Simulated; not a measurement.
# ZnAg: a two-dimensional strain map, part 3 of 3

Aim: for ZnAg, strain the cell in the xy plane and along z independently.

DFT PBEsol, scalar-relativistic, plane waves, PAW. The steps go on from the part before.

### Step 20. Point p = 0.015, q = 0.000

The input, input.yaml:

```yaml
crystal:
  lattice:
    - [3.20334, 0.0, 0.0]
    - [0.0, 3.20334, 0.0]
    - [0.0, 0.0, 3.156]
  atoms:
    - { symbol: Zn, position: [0.5, 0.5, 0.5] }
    - { symbol: Ag, position: [0.0, 0.0, 0.0] }
basis:
  ecutwfc: 420
kpoints:
  mp_grid: { grid: [16, 16, 16] }
hamiltonian:
  xc: pbesol
scf:
  occupations: { method: gaussian, width: 0.15 }
output:
  forces: true
  stress: true
  eigenvalues: true
```

Launch:

```
dft run input.yaml --threads 1 --pin off --max-ram 2560MiB --backend cpu --events-out ev --progress --plain --runs-dir out
```

Log, cut to the lines that bear on the results:

```text
[...]
SCF converged after 7 iterations
Free energy (F): -10803.240898 eV
[...]
E sigma→0 (E₀):  -10803.237472 eV
Entropy (-TS):   -0.006853 eV (-3.427 meV/atom)
Fermi energy:    14.259042 eV
[...]
--- Forces (eV/Å), atoms counted from 1 ---
  atom   1  Zn     0.00000000    -0.00000000    -0.00000000
  atom   2  Ag     0.00000000     0.00000000     0.00000000
[...]
--- Stress (GPa, compression-positive) ---
       -6.393552      -0.000000      -0.000000
       -0.000000      -6.393552      -0.000000
       -0.000000      -0.000000      -6.430558
  P = ⅓ Tr σ = -6.4059 GPa (-64.059 kbar)
--- Band table (eV; the first three rows and the last of 405) ---
  k-point 0: bands = ["-78.1724", "-41.6522", "-41.6522", "-41.6483", "5.0219", "6.5235", "6.5237", "7.0526", "7.0736", "7.0736", "8.9268", "8.9705", "10.0390", "10.0577", "10.0577", "19.3665", "19.3665", "19.8027", "24.0989", "25.0200"]
[...]
```

Run time: 13 s. Hardware: 1 thread of Arm Neoverse V2, shared host; peak memory 0.48 GiB.

### Step 21. Point p = 0.015, q = 0.030

input.yaml: that of step 20 with these lines changed.

```diff
@@ -4,3 +4,3 @@
     - [0.0, 3.20334, 0.0]
-    - [0.0, 0.0, 3.156]
+    - [0.0, 0.0, 3.25068]
   atoms:
@@ -20 +20,5 @@
   eigenvalues: true
+  write_density: true
+  write_potential: true
+  elf: true
+  volumetric_format: npy
```

Launch:

```
dft run input.yaml --threads 1 --pin off --max-ram 2560MiB --backend cpu --events-out ev --progress --plain --runs-dir out
```

Log, cut to the lines that bear on the results:

```text
Warning: RAYON_NUM_THREADS=1 ignored (pool sized by the plan → 1); use --threads N
[...]
Pseudopotentials: kind: paw
Pseudopotential: Zn, paw, valence charge 12, recommended cutoff 420 eV (normal), Zn.paw
Pseudopotential: Ag, paw, valence charge 19, recommended cutoff 420 eV (normal), Ag.paw
Functional definition: PBEsol
[...]
Crystal: 2 atoms, lattice volume = 33.356 Å³
[...]
--- Stress (GPa, compression-positive) ---
       -8.520629       0.000000       0.000000
        0.000000      -8.520629       0.000000
        0.000000       0.000000      -8.499633
  P = ⅓ Tr σ = -8.5136 GPa (-85.136 kbar)
--- Band table (eV; the first three rows and the last of 405) ---
  k-point 0: bands = ["-78.6409", "-42.1232", "-42.1196", "-42.1196", "4.6915", "6.0741", "6.0742", "6.5623", "6.5623", "6.5806", "8.4693", "8.5076", "9.5424", "9.5424", "9.5602", "18.6153", "19.0314", "19.0314", "23.1634", "24.3342"]
[...]
```

Run time: 16 s. Hardware: 1 thread of Arm Neoverse V2, shared host; peak memory 0.47 GiB.

Density in a lattice plane of the grid's cell (edges 3.20 and 3.25 Å, at 0.000 of the third edge), which holds Ag.

Ten even steps from ' ' (0.13 e/Å³) to '@' (21.11 e/Å³):
```
%%%%**++--..                          ..--++**%%
****++--::..                          ..::--++**
==----::..                              ..::----
::::....                                  ....::
                                                
                                                
                                                
                                                
                                                
                                                
                                                
                                                
                                                
                                                
                                                
::::....                                  ....::
==----::..                              ..::----
****++--::..                          ..::--++**
%%%%**++--..                          ..--++**%%
@@@@##++--::                          ::--++##@@
```
Columns run along the first of these edges and rows up along the second, over one cell in 24 and 20 even steps from the bottom left corner. Atoms in the plane (fractional): Ag at (0.00, 0.00).

ELF in the same plane.

Ten even steps from ' ' (0.17) to '@' (0.87):
```
@@%%%%**++==--..                  ..--==++**%%%%
%%####**++==::..                  ..::==++**####
****++++==--..                      ..--==++++**
++====--::....                      ....::--====
----::::....                          ....::::--
......              ..........              ....
                  ..............                
                ..................              
              ......................            
              ......................            
              ......................            
                ..................              
                  ..............                
......              ..........              ....
----::::....                          ....::::--
++====--::....                      ....::--====
****++++==--..                      ..--==++++**
%%####**++==::..                  ..::==++**####
@@%%%%**++==--..                  ..--==++**%%%%
@@@@%%##**==--::                  ::--==**##%%@@
```
Columns run along the first of these edges and rows up along the second, over one cell in 24 and 20 even steps from the bottom left corner. Atoms in the plane (fractional): Ag at (0.00, 0.00).

Both are smooth fields of the valence electrons: close to the nuclei they are not physical.

### Step 22. p = 0.030, q = -0.015

input.yaml: that of step 21 with these lines changed.

```diff
@@ -2,5 +2,5 @@
   lattice:
-    - [3.20334, 0.0, 0.0]
-    - [0.0, 3.20334, 0.0]
-    - [0.0, 0.0, 3.25068]
+    - [3.25068, 0.0, 0.0]
+    - [0.0, 3.25068, 0.0]
+    - [0.0, 0.0, 3.10866]
   atoms:
@@ -20,5 +20 @@
   eigenvalues: true
-  write_density: true
-  write_potential: true
-  elf: true
-  volumetric_format: npy
```

Launch:

```
dft run input.yaml --threads 1 --pin off --max-ram 2560MiB --backend cpu --events-out ev --progress --plain --runs-dir out
```

Log, cut to the lines that bear on the results:

```text
Warning: RAYON_NUM_THREADS=1 ignored (pool sized by the plan → 1); use --threads N
[...]
Pseudopotentials: kind: paw
Pseudopotential: Zn, paw, valence charge 12, recommended cutoff 420 eV (normal), Zn.paw
Pseudopotential: Ag, paw, valence charge 19, recommended cutoff 420 eV (normal), Ag.paw
Functional definition: PBEsol
[...]
Crystal: 2 atoms, lattice volume = 32.849 Å³
[...]
--- Stress (GPa, compression-positive) ---
       -7.460085       0.000000       0.000000
        0.000000      -7.460085       0.000000
        0.000000       0.000000      -7.388875
  P = ⅓ Tr σ = -7.4363 GPa (-74.363 kbar)
--- Band table (eV; the first three rows and the last of 405) ---
  k-point 0: bands = ["-78.3988", "-41.8815", "-41.8815", "-41.8697", "4.8608", "6.3038", "6.3059", "6.7848", "6.8472", "6.8472", "8.6515", "8.7841", "9.7728", "9.8312", "9.8312", "18.7873", "18.7873", "20.0974", "23.3919", "24.4462"]
[...]
```

It took 13 s on 1 thread of Arm Neoverse V2, shared host; peak memory 0.48 GiB.

### Step 23. At p = 0.030, q = 0.015

input.yaml: that of step 22 with these lines changed.

```diff
@@ -4,3 +4,3 @@
     - [0.0, 3.25068, 0.0]
-    - [0.0, 0.0, 3.10866]
+    - [0.0, 0.0, 3.20334]
   atoms:
```

Launch:

```
dft run input.yaml --threads 1 --pin off --max-ram 2560MiB --backend cpu --events-out ev --progress --plain --runs-dir out
```

Log, cut to the lines that bear on the results:

```text
[...]
SCF converged after 7 iterations
Free energy (F): -10803.167815 eV
[...]
E sigma→0 (E₀):  -10803.164425 eV
Entropy (-TS):   -0.006780 eV (-3.390 meV/atom)
Fermi energy:    13.428778 eV
[...]
--- Forces (eV/Å), atoms counted from 1 ---
  atom   1  Zn     0.00000000     0.00000000     0.00000000
  atom   2  Ag     0.00000000     0.00000000     0.00000000
[...]
--- Stress (GPa, compression-positive) ---
       -9.401425       0.000000       0.000000
        0.000000      -9.401425       0.000000
        0.000000       0.000000      -9.451566
  P = ⅓ Tr σ = -9.4181 GPa (-94.181 kbar)
--- Band table (eV; the first three rows and the last of 405) ---
  k-point 0: bands = ["-78.8679", "-42.3497", "-42.3497", "-42.3463", "4.5317", "5.8537", "5.8544", "6.3137", "6.3317", "6.3317", "8.2464", "8.2855", "9.2927", "9.3108", "9.3108", "18.4532", "18.4532", "18.8693", "22.7186", "23.9265"]
[...]
```

Wall time 12 s (1 thread of Arm Neoverse V2, shared host); peak memory 0.48 GiB.

### Step 24. At p = -0.015, q = -0.015

input.yaml: that of step 23 with these lines changed.

```diff
@@ -2,5 +2,5 @@
   lattice:
-    - [3.25068, 0.0, 0.0]
-    - [0.0, 3.25068, 0.0]
-    - [0.0, 0.0, 3.20334]
+    - [3.10866, 0.0, 0.0]
+    - [0.0, 3.10866, 0.0]
+    - [0.0, 0.0, 3.10866]
   atoms:
```

Launch:

```
dft run input.yaml --threads 1 --pin off --max-ram 2560MiB --backend cpu --events-out ev --progress --plain --runs-dir out
```

Log, cut to the lines that bear on the results:

```text
Warning: RAYON_NUM_THREADS=1 ignored (pool sized by the plan → 1); use --threads N
[...]
Pseudopotentials: kind: paw
Pseudopotential: Zn, paw, valence charge 12, recommended cutoff 420 eV (normal), Zn.paw
Pseudopotential: Ag, paw, valence charge 19, recommended cutoff 420 eV (normal), Ag.paw
Functional definition: PBEsol
[...]
Crystal: 2 atoms, lattice volume = 30.041 Å³
[...]
--- Stress (GPa, compression-positive) ---
        0.971072       0.000000       0.000000
        0.000000       0.971072       0.000000
        0.000000       0.000000       0.971072
  P = ⅓ Tr σ = 0.9711 GPa (9.711 kbar)
--- Band table (eV; the first three rows and the last of 165) ---
  k-point 0: bands = ["-76.9132", "-40.3886", "-40.3886", "-40.3886", "5.9154", "7.7020", "7.7020", "8.3904", "8.3904", "8.3904", "10.1955", "10.1955", "11.4060", "11.4060", "11.4060", "21.1670", "21.1670", "21.1670", "26.6636", "27.1072"]
[...]
```

Run time: 5.3 s. Hardware: 1 thread of Arm Neoverse V2, shared host; peak memory 0.36 GiB.

### Step 25. p = -0.015, q = 0.015

input.yaml: that of step 24 with these lines changed.

```diff
@@ -4,3 +4,3 @@
     - [0.0, 3.10866, 0.0]
-    - [0.0, 0.0, 3.10866]
+    - [0.0, 0.0, 3.20334]
   atoms:
```

Launch:

```
dft run input.yaml --threads 1 --pin off --max-ram 2560MiB --backend cpu --events-out ev --progress --plain --runs-dir out
```

Log, cut to the lines that bear on the results:

```text
[...]
SCF converged after 7 iterations
Free energy (F): -10803.280851 eV
[...]
E sigma→0 (E₀):  -10803.277780 eV
Entropy (-TS):   -0.006143 eV (-3.072 meV/atom)
Fermi energy:    15.156680 eV
[...]
--- Forces (eV/Å), atoms counted from 1 ---
  atom   1  Zn     0.00000000     0.00000000     0.00000000
  atom   2  Ag    -0.00000000     0.00000000     0.00000000
[...]
--- Stress (GPa, compression-positive) ---
       -2.329326       0.000000       0.000000
        0.000000      -2.329326       0.000000
        0.000000       0.000000      -2.382748
  P = ⅓ Tr σ = -2.3471 GPa (-23.471 kbar)
--- Band table (eV; the first three rows and the last of 405) ---
  k-point 0: bands = ["-77.4279", "-40.9104", "-40.9011", "-40.9011", "5.5487", "7.2223", "7.2271", "7.8371", "7.8371", "7.8832", "9.6351", "9.7254", "10.8412", "10.8412", "10.8779", "19.9014", "20.7948", "20.7948", "25.3183", "26.3960"]
[...]
```

It took 12 s on 1 thread of Arm Neoverse V2, shared host; peak memory 0.47 GiB.

### Step 26. p = 0.015, q = -0.015

input.yaml: that of step 25 with these lines changed.

```diff
@@ -2,5 +2,5 @@
   lattice:
-    - [3.10866, 0.0, 0.0]
-    - [0.0, 3.10866, 0.0]
-    - [0.0, 0.0, 3.20334]
+    - [3.20334, 0.0, 0.0]
+    - [0.0, 3.20334, 0.0]
+    - [0.0, 0.0, 3.10866]
   atoms:
```

Launch:

```
dft run input.yaml --threads 1 --pin off --max-ram 2560MiB --backend cpu --events-out ev --progress --plain --runs-dir out
```

Log, cut to the lines that bear on the results:

```text
[...]
SCF converged after 7 iterations
Free energy (F): -10803.258516 eV
[...]
E sigma→0 (E₀):  -10803.255274 eV
Entropy (-TS):   -0.006485 eV (-3.243 meV/atom)
Fermi energy:    14.555009 eV
[...]
--- Forces (eV/Å), atoms counted from 1 ---
  atom   1  Zn     0.00000000    -0.00000000    -0.00000000
  atom   2  Ag    -0.00000000     0.00000000     0.00000000
[...]
--- Stress (GPa, compression-positive) ---
       -5.156667      -0.000000      -0.000000
       -0.000000      -5.156667      -0.000000
       -0.000000      -0.000000      -5.152019
  P = ⅓ Tr σ = -5.1551 GPa (-51.551 kbar)
--- Band table (eV; the first three rows and the last of 405) ---
  k-point 0: bands = ["-77.9267", "-41.4071", "-41.4071", "-41.3987", "5.1951", "6.7557", "6.7563", "7.2968", "7.3419", "7.3419", "9.1410", "9.2339", "10.2911", "10.3298", "10.3298", "19.5423", "19.5423", "20.4362", "24.4542", "25.2933"]
[...]
```

It took 13 s on 1 thread of Arm Neoverse V2, shared host; peak memory 0.47 GiB.

### Step 27. Point p = 0.015, q = 0.015

input.yaml: that of step 26 with these lines changed.

```diff
@@ -4,3 +4,3 @@
     - [0.0, 3.20334, 0.0]
-    - [0.0, 0.0, 3.10866]
+    - [0.0, 0.0, 3.20334]
   atoms:
```

Launch:

```
dft run input.yaml --threads 1 --pin off --max-ram 2560MiB --backend cpu --events-out ev --progress --plain --runs-dir out
```

Log, cut to the lines that bear on the results:

```text
[...]
SCF converged after 7 iterations
Free energy (F): -10803.219726 eV
[...]
E sigma→0 (E₀):  -10803.216232 eV
Entropy (-TS):   -0.006987 eV (-3.494 meV/atom)
Fermi energy:    13.973034 eV
[...]
--- Forces (eV/Å), atoms counted from 1 ---
  atom   1  Zn     0.00000000     0.00000000     0.00000000
  atom   2  Ag    -0.00000000     0.00000000     0.00000000
[...]
--- Stress (GPa, compression-positive) ---
       -7.518652       0.000000      -0.000000
        0.000000      -7.518652       0.000000
        0.000000       0.000000      -7.518652
  P = ⅓ Tr σ = -7.5187 GPa (-75.187 kbar)
--- Band table (eV; the first three rows and the last of 165) ---
  k-point 0: bands = ["-78.4104", "-41.8896", "-41.8896", "-41.8896", "4.8541", "6.2963", "6.2963", "6.8139", "6.8139", "6.8139", "8.7157", "8.7157", "9.7955", "9.7955", "9.7955", "19.1963", "19.1963", "19.1963", "23.6738", "24.7552"]
[...]
```

It took 5.5 s on 1 thread of Arm Neoverse V2, shared host; peak memory 0.37 GiB.

### Step 28. All points together

Energy above the undisturbed cell in meV/atom; points alike by symmetry are filled in, and a dash was not computed:

| p \ q | -0.030 | -0.015 | 0.000 | 0.015 | 0.030 |
| --- | --- | --- | --- | --- | --- |
| -0.030 | 9.9 | 1.5 | -3.9 | -6.4 | -6.2 |
| -0.015 | -4.0 | -6.8 | -6.9 | -4.6 | -0.1 |
| 0.000 | -6.9 | -4.6 | 0.0 | 6.7 | 15.2 |
| 0.015 | -0.1 | 6.5 | 15.3 | 25.9 | 38.1 |
| 0.030 | 14.9 | 25.3 | 37.8 | 51.9 | 67.3 |

Pressure in GPa:

```
 p \ q  -0.030  -0.015  0.000  0.015  0.030
-0.030     7.2     5.0    2.9    1.1   -0.6
-0.015     2.9     1.0   -0.8   -2.3   -3.8
 0.000    -0.7    -2.4   -3.9   -5.2   -6.4
 0.015    -3.7    -5.2   -6.4   -7.5   -8.5
 0.030    -6.2    -7.4   -8.5   -9.4  -10.2
```

### Step 29. Results

This closing draws on all 3 parts.

```
                         quantity                                     value
                    highest point  67.3 meV/atom at (p, q) = (0.030, 0.030)
lowest point away from the origin          -6.9 meV/atom at (-0.015, 0.000)
```

Of the points run, the lowest is (-0.015, 0.000), 6.9 meV/atom below the undisturbed cell, which was taken as given and not relaxed at this level. At |p| = |q| = 0.030, points where p and q have the same sign cost 38.6 meV/atom on average, those of opposite sign 4.4: stretching in the plane is cheaper with a contraction along z.
